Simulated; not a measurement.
Program: an electronic-structure code.

input.yaml

```yaml
accuracy: low
crystal:
  lattice:
    - [2.841275, 1.640411, 4.798576]
    - [-2.841275, 1.640411, 4.798576]
    - [0.0, -3.280822, 4.798576]
  atoms:
    - { symbol: Li, position: [0.0, 0.5, 0.5] }
    - { symbol: Li, position: [0.5, 0.0, 0.5] }
    - { symbol: Li, position: [0.1406036, 0.1406036, 0.1406036] }
    - { symbol: Li, position: [0.5, 0.5, 0.0] }
    - { symbol: Cu, position: [0.5, 0.5, 0.5] }
    - { symbol: F, position: [0.7329707, 0.7329707, 0.2674566] }
    - { symbol: F, position: [0.7341607, 0.7341607, 0.7341607] }
    - { symbol: F, position: [0.7329707, 0.2674566, 0.7329707] }
    - { symbol: F, position: [0.7325434, 0.2670293, 0.2670293] }
    - { symbol: F, position: [0.2674566, 0.7329707, 0.7329707] }
    - { symbol: F, position: [0.2670293, 0.7325434, 0.2670293] }
    - { symbol: F, position: [0.2658393, 0.2658393, 0.2658393] }
    - { symbol: F, position: [0.2670293, 0.2670293, 0.7325434] }
basis:
  ecutwfc: 420.0
kpoints:
  mp_grid: { grid: [2, 2, 2] }
hamiltonian:
  xc: pbe
scf:
  occupations: { method: fermi_dirac, width: 0.05 }
  lower_state_search: "off"
md:
  timestep: 1.5
  n_steps: 400
  ensemble: npt_langevin
  temperature: 1500.0
  initial_velocities: maxwell_boltzmann
  seed: 129791
  friction: 0.01
  pressure: 5.0
  fix_cell: [angles]
```

Command:

```bash
$ dft run input.yaml --threads 1 --pin off --max-ram 3072MiB --backend cpu --events-out ev --progress --plain --runs-dir out
```

**Question.** What happens?

**Answer.** The program refused the input.

```
Error: invalid value for `md.fix_cell`: [angles] moves the lengths of a cell of three orthogonal vectors, or of a hexagonal pair and its axis, to one part in 10,000 — type the conventional cell (crystal.reduce_to_primitive: false), its vectors to more digits where they are rounded, or move the angles too (md.fix_cell: [])
```

Time and hardware: a run of the PBE dynamics calculation behind this (13 atoms in its input) lasted 0.05 s of wall time on one thread of Arm Neoverse V2. The host was shared with other jobs. The program was a development build.
